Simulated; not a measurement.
# GdIrSi3 (I4mm): the equilibrium volume, part 2 of 2

At what volume is GdIrSi3 (I4mm) free of pressure?

DFT r²SCAN, scalar-relativistic, plane waves, PAW. Earlier steps stand in the parts before.

### Step 3. Relaxing cell and atoms

Input file input.yaml:

```yaml
crystal:
  lattice:
    - [-2.11285347, 2.11285347, 4.92982354]
    - [2.11285347, -2.11285347, 4.92982354]
    - [2.11285347, 2.11285347, -4.92982354]
  atoms:
    - { symbol: Gd, position: [0.00066, 0.00066, 0.0], spin: 7.73 }
    - { symbol: Ir, position: [0.346152, 0.346152, 0.0] }
    - { symbol: Si, position: [0.584823, 0.584823, 0.0] }
    - { symbol: Si, position: [0.234945, 0.734945, 0.5] }
    - { symbol: Si, position: [0.734945, 0.234945, 0.5] }
basis:
  ecutwfc: 500
kpoints:
  mp_grid: { grid: [10, 10, 10] }
hamiltonian:
  xc: r2scan
scf:
  occupations: { method: gaussian, width: 0.05 }
  lower_state_search: "off"
output:
  forces: true
  stress: true
  eigenvalues: true
  populations: true
  hubbard: { sites: [{ species: Gd, l: f }] }
  write_density: true
  write_potential: true
  elf: true
  volumetric_format: npy
magnetization:
  spin_polarized: true
relax:
  adjacent_minimum: "off"
  f_tol: 0.005
  max_steps: 80
  cell: { stress_tol: 0.05 }
```

Command:

```bash
dft run input.yaml --threads 8 --pin off --max-ram 14336MiB --backend cpu --events-out ev --progress --plain --runs-dir out
```

Log:

```text
Warning: RAYON_NUM_THREADS=8 ignored (pool sized by the plan → 8); use --threads N
Gd: projections on atomic orbitals take those of the free atom [Kr 4d10] 4f7 5s2 5p6 5d1 6s2, of charge +0.00 (hamiltonian.pseudopotentials.projection_atoms); the dataset's partial waves leave at most 2.5e-4 of an orbital's norm unspanned inside its sphere
Engine: dft, aarch64-unknown-linux-gnu
Pseudopotentials: kind: paw
Pseudopotential: Gd, paw, valence charge 18, recommended cutoff 500 eV (meta_gga), Gd.paw
Pseudopotential: Ir, paw, valence charge 17, recommended cutoff 500 eV (meta_gga), Ir.paw
Pseudopotential: Si, paw, valence charge 4, recommended cutoff 500 eV (meta_gga), Si.paw
Functional definition: r2SCAN
  parameter k0 = 0.174
  parameter k1 = 0.065
  parameter a1 = 4.9479
  exchange = r2scan_x(k0 = k0, k1 = k1, a1 = a1)
  correlation = r2scan_c
Crystal: 5 atoms, lattice volume = 88.030 Å³
Basis set: ecut = 500 eV, 2257 PW (Γ), exchange–correlation on 180×180×180 points (64 copies of the dense FFT grid, shifted against one another)
Bands: 33, of which v1, the nominal top of the filled ones, is band 24 counted from 1 (23 counted from 0)
Symmetry: 8 space group operations
Space group: I4mm (ITA 107), of the structure as read, at distance tolerance 4.4e-5 Å
Magnetic group: BNS 107.227 (UNI 887), of the structure as read, at distance tolerance 4.4e-5 Å
k-points: 102 of 1000 (time reversal used)
Non-local potential: Gd, projectors of the file, l = 0: 3, l = 1: 2, l = 2: 2, l = 3: 3
Non-local potential: Ir, projectors of the file, l = 0: 3, l = 1: 2, l = 2: 2, l = 3: 1
Non-local potential: Si, projectors of the file, l = 0: 2, l = 1: 2, l = 2: 2
PAW form: soft (Blöchl's): semilocal exchange-correlation on the pseudo side does not see the compensation charge
PAW frozen core: Gd, regenerated for the run's functional (the file was generated under x = pbe(κ = 0.804, μ = 0.2195149727645171), c = pbe(β = 0.06672455060314922))
PAW frozen core: Ir, regenerated for the run's functional (the file was generated under x = pbe(κ = 0.804, μ = 0.2195149727645171), c = pbe(β = 0.06672455060314922))
PAW frozen core: Si, regenerated for the run's functional (the file was generated under x = pbe(κ = 0.804, μ = 0.2195149727645171), c = pbe(β = 0.06672455060314922))
PAW one-centre angular grid: Gd, 2702 points (default); XC on 224 Gauss nodes
PAW one-centre angular grid: Ir, 590 points (default); XC on 160 Gauss nodes
PAW one-centre angular grid: Si, 302 points (default); XC on 160 Gauss nodes
Initial density: superposition of atomic densities (chi_scale 0.1, normalization cell, long waves kept (reshape's long-wave potential 0.00 eV rms))
Starting moments: Σ|m| = 7.73 μB on 1 of 5 sites
Initial wavefunctions: pseudopotential atomic-orbital guess
Functional: x = r2scan, c = r2scan; τ floored in thin density (d = 2e-4 eV/Å³)
SCF iter   1: F=-23155.220319 eV  HF=-23213.148378 eV  |F-HF|=5.79e1  |Δ(HF+E_count)|=         —  Δρ=1.48e-1 (↑1.48e-1 ↓1.01e-1)  dr2=5.84e1  dr2_τ=8.18e-1  dr2_m=4.30e0  M=5.413 μB ∫|m|=5.555 μB  β_m=0.30  ethr=3.10e-3  ⟨swp⟩=6.5  Hψ=29586  notcnv=0
preconditioner: auto → Kerker (q_TF=auto, 2.457 Å⁻¹)  [metal: Δε(μ)=0.001 eV  Ē_g=7.691 eV  σ=0.050 eV  W_gap=0.01  n_scr=22 (ndim 8)  ℏωp=23.1 eV  f_vac=0.000  D(μ)=29.13/eV (n_scr^D=696)]
spin=Collinear: Kerker preconditioning applied to the charge; magnetization (m = ρ↑ − ρ↓) channel mixes plain (no charge-response kernel on spin).
SCF iter   2: F=-23151.420386 eV  HF=-23217.606658 eV  |F-HF|=6.62e1  |Δ(HF+E_count)|=    4.46e0  Δρ=1.74e-1 (↑8.47e-2 ↓1.74e-1)  dr2=5.22e1  dr2_τ=3.86e-1  dr2_m=2.94e0  M=5.897 μB ∫|m|=6.247 μB  β_m=0.30  ethr=3.10e-3  ⟨swp⟩=5.1  Hψ=19105  notcnv=0  defer=371  κ⁻¹=1.0e0(r=1)
SCF iter   3: F=-23215.184696 eV  HF=-23213.422572 eV  |F-HF|=1.76e0  |Δ(HF+E_count)|=    4.18e0  Δρ=1.35e-1 (↑1.01e-1 ↓1.35e-1)  dr2=1.26e0  dr2_τ=1.80e-1  dr2_m=1.12e1  M=7.067 μB ∫|m|=7.443 μB  β_m=1.00  ethr=3.10e-3  ⟨swp⟩=3.9  Hψ=18388  notcnv=0  defer=507  κ⁻¹=5.8e-3(r=2)
SCF iter   4: F=-23215.771291 eV  HF=-23210.652321 eV  |F-HF|=5.12e0  |Δ(HF+E_count)|=    2.77e0  Δρ=2.09e-2 (↑1.02e-2 ↓2.09e-2)  dr2=4.36e-1  dr2_τ=3.89e-2  dr2_m=1.16e-1  M=6.887 μB ∫|m|=7.305 μB  β_m=0.30  ethr=2.68e-3  ⟨swp⟩=2.4  Hψ=13924  notcnv=0  defer=530  κ⁻¹=1.5e-4(r=3)
SCF iter   5: F=-23216.049585 eV  HF=-23213.653703 eV  |F-HF|=2.40e0  |Δ(HF+E_count)|=    3.00e0  Δρ=1.51e-2 (↑9.38e-3 ↓1.51e-2)  dr2=1.23e-1  dr2_τ=4.01e-3  dr2_m=1.11e-1  M=6.933 μB ∫|m|=7.335 μB  β_m=1.00  ethr=9.27e-4  ⟨swp⟩=2.6  Hψ=13988  notcnv=0  defer=539  κ⁻¹=1.6e-5(r=4)
SCF iter   6: F=-23216.085502 eV  HF=-23214.522894 eV  |F-HF|=1.56e0  |Δ(HF+E_count)|=   8.69e-1  Δρ=4.44e-3 (↑3.31e-3 ↓4.44e-3)  dr2=8.30e-2  dr2_τ=4.02e-4  dr2_m=4.74e-4  M=6.935 μB ∫|m|=7.302 μB  β_m=1.00  ethr=2.61e-4  ⟨swp⟩=3.0  Hψ=13242  notcnv=0  defer=528  κ⁻¹=4.7e-6(r=5)
SCF iter   7: F=-23216.163414 eV  HF=-23215.345876 eV  |F-HF|=8.18e-1  |Δ(HF+E_count)|=   8.23e-1  Δρ=3.88e-3 (↑3.88e-3 ↓2.98e-3)  dr2=6.50e-2  dr2_τ=8.60e-4  dr2_m=4.71e-4  M=6.940 μB ∫|m|=7.285 μB  β_m=1.20  ethr=1.77e-4  ⟨swp⟩=2.3  Hψ=11639  notcnv=0  defer=519
Mixer restart at iter 7: flushing history
spin-set hold released at iteration 7 (site moments contracting): the magnetisation degrees of freedom join the quasi-Newton model from the next iteration; the mixer history was flushed
SCF iter   8: F=-23216.234244 eV  HF=-23215.804326 eV  |F-HF|=4.30e-1  |Δ(HF+E_count)|=   4.58e-1  Δρ=2.25e-3 (↑2.25e-3 ↓1.73e-3)  dr2=2.22e-2  dr2_τ=6.76e-4  dr2_m=3.68e-4  M=6.937 μB ∫|m|=7.274 μB  β_m=1.20  ethr=1.38e-4  ⟨swp⟩=2.5  Hψ=13809  notcnv=0  defer=516  κ⁻¹=1.0e0(r=1)
SCF iter   9: F=-23216.271344 eV  HF=-23216.206929 eV  |F-HF|=6.44e-2  |Δ(HF+E_count)|=   4.03e-1  Δρ=1.11e-3 (↑9.09e-4 ↓1.11e-3)  dr2=5.43e-3  dr2_τ=1.62e-4  dr2_m=9.35e-5  M=6.942 μB ∫|m|=7.269 μB  β_m=1.20  ethr=4.72e-5  ⟨swp⟩=2.3  Hψ=12583  notcnv=0  defer=514  κ⁻¹=3.6e-2(r=2)
SCF iter  10: F=-23216.276796 eV  HF=-23216.270236 eV  |F-HF|=6.56e-3  |Δ(HF+E_count)|=   6.33e-2  Δρ=3.66e-4 (↑3.66e-4 ↓3.02e-4)  dr2=5.76e-4  dr2_τ=2.56e-5  dr2_m=5.09e-6  M=6.953 μB ∫|m|=7.276 μB  β_m=1.20  ethr=1.15e-5  ⟨swp⟩=2.5  Hψ=14834  notcnv=0  defer=512  κ⁻¹=1.3e-2(r=3)
SCF iter  11: F=-23216.276252 eV  HF=-23216.256786 eV  |F-HF|=1.95e-2  |Δ(HF+E_count)|=   1.34e-2  Δρ=3.18e-4 (↑3.18e-4 ↓2.11e-4)  dr2=1.94e-4  dr2_τ=3.00e-5  dr2_m=1.75e-5  M=6.953 μB ∫|m|=7.279 μB  β_m=1.20  ethr=1.22e-6  ⟨swp⟩=2.0  Hψ=12025  notcnv=0  defer=507  κ⁻¹=1.4e-3(r=4)
SCF iter  12: F=-23216.278068 eV  HF=-23216.277731 eV  |F-HF|=3.37e-4  |Δ(HF+E_count)|=   2.09e-2  Δρ=1.63e-4 (↑1.63e-4 ↓1.59e-4)  dr2=1.13e-4  dr2_τ=1.65e-6  dr2_m=9.17e-7  M=6.948 μB ∫|m|=7.278 μB  β_m=1.20  ethr=4.12e-7  ⟨swp⟩=3.0  Hψ=12902  notcnv=0  defer=507  κ⁻¹=3.5e-4(r=5)
SCF iter  13: F=-23216.277978 eV  HF=-23216.277172 eV  |F-HF|=8.05e-4  |Δ(HF+E_count)|=   5.59e-4  Δρ=1.04e-4 (↑6.91e-5 ↓1.04e-4)  dr2=3.69e-5  dr2_τ=2.17e-6  dr2_m=7.11e-7  M=6.946 μB ∫|m|=7.277 μB  β_m=1.20  ethr=2.40e-7  ⟨swp⟩=2.5  Hψ=12058  notcnv=0  defer=506  κ⁻¹=2.2e-4(r=6)
SCF iter  14: F=-23216.278178 eV  HF=-23216.278099 eV  |F-HF|=7.93e-5  |Δ(HF+E_count)|=   9.26e-4  Δρ=3.38e-5 (↑3.38e-5 ↓2.81e-5)  dr2=4.31e-6  dr2_τ=1.22e-7  dr2_m=8.82e-8  M=6.947 μB ∫|m|=7.277 μB  β_m=1.20  ethr=7.84e-8  ⟨swp⟩=2.0  Hψ=10542  notcnv=0  defer=506  κ⁻¹=3.9e-5(r=7)
SCF iter  15: F=-23216.278185 eV  HF=-23216.278127 eV  |F-HF|=5.78e-5  |Δ(HF+E_count)|=   2.86e-5  Δρ=3.27e-5 (↑3.27e-5 ↓2.22e-5)  dr2=1.96e-6  dr2_τ=7.67e-8  dr2_m=5.64e-8  M=6.947 μB ∫|m|=7.277 μB  β_m=1.20  ethr=9.17e-9  ⟨swp⟩=2.0  Hψ=10205  notcnv=0  defer=506  κ⁻¹=1.7e-5(r=8)
SCF iter  16: F=-23216.278188 eV  HF=-23216.278179 eV  |F-HF|=8.38e-6  |Δ(HF+E_count)|=   5.23e-5  Δρ=2.24e-5 (↑1.75e-5 ↓2.24e-5)  dr2=1.02e-6  dr2_τ=2.34e-8  dr2_m=2.58e-8  M=6.948 μB ∫|m|=7.278 μB  β_m=1.20  ethr=4.17e-9  ⟨swp⟩=3.0  Hψ=10825  notcnv=0  defer=506  κ⁻¹=1.1e-5(r=8)
SCF iter  17: F=-23216.278189 eV  HF=-23216.278182 eV  |F-HF|=6.87e-6  |Δ(HF+E_count)|=   2.50e-6  Δρ=1.47e-5 (↑1.24e-5 ↓1.47e-5)  dr2=4.92e-7  dr2_τ=1.12e-8  dr2_m=7.73e-9  M=6.948 μB ∫|m|=7.277 μB  β_m=1.20  ethr=2.17e-9  ⟨swp⟩=2.0  Hψ=8694  notcnv=0  defer=506  κ⁻¹=9.8e-6(r=8)
SCF iter  18: F=-23216.278190 eV  HF=-23216.278190 eV  |F-HF|=6.89e-7  |Δ(HF+E_count)|=   8.51e-6  Δρ=4.48e-6 (↑3.21e-6 ↓4.48e-6)  dr2=2.77e-8  dr2_τ=1.94e-9  dr2_m=1.67e-9  M=6.947 μB ∫|m|=7.277 μB  β_m=1.20  ethr=2.13e-10  ⟨swp⟩=15.5  Hψ=53686  notcnv=0  κ⁻¹=1.3e-5(r=8)
SCF iter  19: F=-23216.278190 eV  HF=-23216.278189 eV  |F-HF|=4.52e-7  |Δ(HF+E_count)|=   1.11e-6  Δρ=2.30e-6 (↑2.30e-6 ↓2.03e-6)  dr2=6.43e-9  dr2_τ=4.25e-10  dr2_m=8.91e-11  M=6.948 μB ∫|m|=7.277 μB  β_m=1.20  ethr=5.90e-11  ⟨swp⟩=8.8  Hψ=39103  notcnv=0  κ⁻¹=1.7e-5(r=8)
SCF iter  20: F=-23216.278190 eV  HF=-23216.278190 eV  |F-HF|=1.59e-8  |Δ(HF+E_count)|=   4.84e-7  Δρ=1.36e-6 (↑9.83e-7 ↓1.36e-6)  dr2=2.28e-9  dr2_τ=7.89e-11  dr2_m=1.20e-10  M=6.947 μB ∫|m|=7.277 μB  ethr=1.37e-11  ⟨swp⟩=8.9  Hψ=39712  notcnv=0
SCF 1 converged in 20 iterations: F = -23216.278190 eV  dr2 = 2.28e-9
relax step   1: F+E_penalty+E_count = -23216.27818976 eV  Δ(F+E_penalty+E_count) = +0.000e0 eV  max|allowed force component| = 1.484e-1 eV/Å  Δτ_max = 0.0000 Å  P = -3.361 GPa  Ω = 88.030 Å³  (20 SCF iters, dr2 threshold 1.00e-7 eV, accepted)
[... 19 lines left out ...]
relax step   2: F+E_penalty+E_count = -23216.29957410 eV  Δ(F+E_penalty+E_count) = -2.138e-2 eV  max|allowed force component| = 6.423e-2 eV/Å  Δτ_max = 0.0197 Å  P = +1.088 GPa  Ω = 85.380 Å³  energy of the carried Pulay correction = +7.449e-4 eV  (10 SCF iters, dr2 threshold 5.00e-7 eV, accepted)
[... 14 lines left out ...]
relax step   3: F+E_penalty+E_count = -23216.30172433 eV  Δ(F+E_penalty+E_count) = -2.150e-3 eV  max|allowed force component| = 2.052e-2 eV/Å  Δτ_max = 0.0089 Å  P = -0.028 GPa  Ω = 85.995 Å³  energy of the carried Pulay correction = +5.699e-4 eV  (8 SCF iters, dr2 threshold 5.00e-7 eV, accepted)
[... 13 lines left out ...]
relax step   4: F+E_penalty+E_count = -23216.30175999 eV  Δ(F+E_penalty+E_count) = -3.566e-5 eV  max|allowed force component| = 4.466e-3 eV/Å  Δτ_max = 0.0030 Å  P = -0.021 GPa  Ω = 86.004 Å³  energy of the carried Pulay correction = +5.674e-4 eV  (8 SCF iters, dr2 threshold 2.63e-8 eV, accepted)
[... 13 lines left out ...]
relax step   5: F+E_penalty+E_count = -23216.30121548 eV  Δ(F+E_penalty+E_count) = +5.445e-4 eV  max|allowed force component| = 4.576e-3 eV/Å  Δτ_max = 0.0000 Å  P = -0.023 GPa  Ω = 86.004 Å³  stress off target by 4.08e-2 GPa  SCF on the basis re-selected at this cell (its energy is not comparable with the rows above)  (8 SCF iters)
basis re-selected at this cell: Δ(F+E_penalty+E_count) = +5.445e-4 eV, ΔP = -0.003 GPa vs the last step (what re-selecting the basis moved, of the pressure what is left beyond the Pulay correction that the steps carried, after the strain that the cell walked since its last selection, with what the two solves' SCF thresholds leave and, on support functions, any second-order correction that the steps lacked; it is no measure of the basis error at this ecutwfc). This SCF's stress stands 4.08e-2 GPa from its target on what of the cell is left free (relax.cell.stress_tol is 5.00e-2 GPa) and its largest allowed force component is 4.58e-3 eV/Å (relax.f_tol is 5.00e-3 eV/Å): within both
SCF converged after 8 iterations
Stability not checked: this state was not tested for a lower state beside it, because the mixer in use, unlike msr1, does not test its closes by its own steps (another_mixer; see scf.mixing.algorithm and scf.lower_state_search)
Magnetization: 6.9425 μB (26.9712 up, 20.0288 down)
Absolute magnetization: 7.2771 μB (∫|ρ↑−ρ↓|, with the PAW one-centre terms)
Spin contamination: 0.0911 ħ² per cell (⟨S²⟩ above its minimum at these occupations)
Per-site moments (μB) at R_I (Å): [(7.018950030366988, 1.2661422911231976), (-0.029350395456901508, 0.9624640595812839), (-0.018124051201252378, 0.9624640595812839), (-0.022291174193230744, 0.9739651364688477), (-0.022291174193230984, 0.9739651364688477)]
Free energy (F): -23216.301215 eV
Harris-Foulkes:  -23216.301215 eV  (|F-HF|=7.28e-12)
Internal energy: -23216.299067 eV  (E = F + TS)
E sigma→0 (E₀):  -23216.300141 eV
Entropy (-TS):   -0.002149 eV (-0.430 meV/atom)
Fermi energy:    14.365786 eV
--- Per-component energies (eV) ---
  E_band       = -204.930731
  E_kinetic    = 1154.891848
  E_local      = -4183.273427  (includes V_loc(G=0)·N_el)
  E_nonlocal   = 432.157327
  E_hartree    = 1732.560823
  E_xc         = -640.664097
  E_vxc        = -774.062035  (∫ρ·V_xc dr)
  E_paw        = -17276.329020  (= ΣΔE_a)
  E_vpaw       = -342.526598  (= ΣTr[D̂ρ^β])
  E_aug_tail   = 0.000012  (compensation charges beyond the density's cutoff)
  E_vtau       = 42.760456  (kinetic-family band-sum trace: ∫τ·v_τ [+ j·A + Jᵃ·Aᵃ] dr)
  E_ewald      = -4435.435665
  E_core_change = -0.206867  (= ΣΔE_core)
  E_smearing   = -0.002149  (= −TS)
  E_closure    = -0.000000  (closes the sum)
  Σ components = -23216.301215   (vs F -23216.301215, Δ=0.00e0)
--- Forces (eV/Å), atoms counted from 1 ---
  atom   1  Gd    -0.00000000     0.00000000    -0.00457549
  atom   2  Ir    -0.00000000    -0.00000000    -0.00385072
  atom   3  Si    -0.00000000     0.00000000    -0.00054588
  atom   4  Si     0.00000000     0.00000000     0.00448838
  atom   5  Si     0.00000000    -0.00000000     0.00448838
  max |Σ_I F_I| component: 4.68e-6 eV/Å
--- Stress (GPa, compression-positive) ---
       -0.040803       0.000000       0.000000
        0.000000      -0.040803      -0.000000
        0.000000      -0.000000       0.011389
  P = ⅓ Tr σ = -0.0234 GPa (-0.234 kbar)
--- Band table (eV; the first three rows and the last of 204) ---
  k-point 0 ↑: bands = ["-80.0659", "-36.4059", "-36.3893", "-36.3893", "-32.7936", "-9.6264", "-9.5104", "-9.5104", "1.2302", "6.8483", "7.2031", "8.3833", "8.3833", "8.7461", "8.8128", "8.8128", "8.8254", "8.8837", "8.9212", "8.9212", "9.5178", "10.8309", "10.8883", "11.1644", "12.4685", "12.4685", "14.4935", "14.4935", "15.0006", "16.6067", "16.6995", "18.0636", "18.0636"]
[... 3 lines left out ...]
--- Relaxed structure (4 steps of the walk, 4 accepted, 1 SCFs on fresh bases) ---
  F+E_penalty+E_count = -23216.30121548 eV   max|allowed force component| = 4.576e-3 eV/Å   (the final SCF, on the basis selected at the relaxed cell)
  cell:  # Å, volume = 86.0042 Å³
    - [-2.0948027901830284, 2.0948027901830284, 4.899745934767919]
    - [2.0948027901830284, -2.0948027901830284, 4.899745934767919]
    - [2.0948027901830284, 2.0948027901830284, -4.899745934767919]
  atoms:
    - { symbol: Gd, position: [0.0020644513979558043, 0.0020644513979558043, 1.7631879829212856e-34] }
    - { symbol: Ir, position: [0.3459233972179565, 0.3459233972179565, -9.006027872501337e-34] }
    - { symbol: Si, position: [0.5840220901000858, 0.5840220901000858, 5.940250749466085e-35] }
    - { symbol: Si, position: [0.23475753064200108, 0.7347575306420011, 0.5] }
    - { symbol: Si, position: [0.7347575306420011, 0.23475753064200108, 0.5] }
--- Löwdin populations: 5 sites ---
  site symbol       q [e]    m [muB]
     0     Gd     17.7051     7.1248
     1     Ir     16.7276    -0.0379
     2     Si      4.1562    -0.0368
     3     Si      4.0028    -0.0478
     4     Si      4.0028    -0.0478
  spilling = 0.008628 (of n_electrons = 47.000000)
--- Occupation matrices: 1 shell (Löwdin-built; ε = 2.00e-2, provisional) ---
  Gd0 f_4F: site group C4v (4mm)
  Gd0 f_4F up     Tr n = 6.9941  λ = 0.999 0.999 0.999 0.999 0.999 0.999 0.999  [7× z3 0.14 E(0.57)]
  Gd0 f_4F dn     Tr n = 0.0991  λ = 0.005 0.005 0.016 0.017 0.017 0.017 0.021  [7× z3 0.14 E(0.57)]
  Tr n, λ and their labels are of the run-group-symmetrised matrices; stabiliser: 8 of 16 elements of G0×{1,Θ} (closed), max defect 4.0e-15 at τ = 4.2e-3
```

Run time: 1.8 min. Hardware: 8 threads of Arm Neoverse V2, shared host; peak memory 1.3 GiB.

How the relaxation went:

| step | energy from step 1 (meV/atom) | largest force component (eV/Å) | pressure (GPa) | volume (Å³/atom) |
| --- | --- | --- | --- | --- |
| 1 | 0.0 | 0.148 | -3.36 | 17.606 |
| 2 | -4.3 | 0.064 | 1.09 | 17.076 |
| 3 | -4.7 | 0.021 | -0.03 | 17.199 |
| 4 | -4.7 | 0.004 | -0.02 | 17.201 |
| 5 | -4.6 | 0.005 | -0.02 | 17.201 |

Step 1 is the start. Step 5 repeats the geometry before it on a plane-wave basis chosen anew for the final cell, which shifts the energy by +0.1 meV/atom.

This gives: volume 17.201 Å³/atom, pressure -0.02 GPa, metallic, spin moments in the atoms' spheres Gd 7.02 μB.

### Step 4. The cell, before and after

How the cell compares, before and after:

| cell as typed | before | after | change |
| --- | --- | --- | --- |
| a (Å) | 5.765 | 5.726 | -0.7 % |
| b (Å) | 5.765 | 5.726 | -0.7 % |
| c (Å) | 5.765 | 5.726 | -0.7 % |
| α (°) | 137.00 | 137.08 | +0.08° |
| β (°) | 137.00 | 137.08 | +0.08° |
| γ (°) | 62.44 | 62.32 | -0.12° |
| volume (Å³/atom) | 17.606 | 17.201 | -2.3 % |
| shortest distance (Å) | 2.353 | 2.333 | -0.8 % |
| space group | I4mm | I4mm | same |

### Step 5. Outcome

What follows sums up all 2 parts. Changes of volume or cell count from the first structure of part 1.

| quantity | value |
| --- | --- |
| volume | 17.201 Å³/atom |
| pressure | -0.02 GPa |
| conventional cell | a = 4.190 Å, b = 4.190 Å, c = 9.799 Å, α = 90.00°, β = 90.00°, γ = 90.00° |
| gap on the mesh | none (metal) |
| spin moments in spheres | Gd 7.02 μB |

What this shows: From the first run shown, the volume went from 17.61 to 17.20 Å³/atom (-2.3 %) in 2 runs, where the pressure is zero within 0.02 GPa. Spin–orbit coupling is left out, though the cell holds Ir; in elements this heavy it can shift levels and gaps by tenths of an eV. No U acts on the 4f shell, so its levels can lie too near the Fermi level.
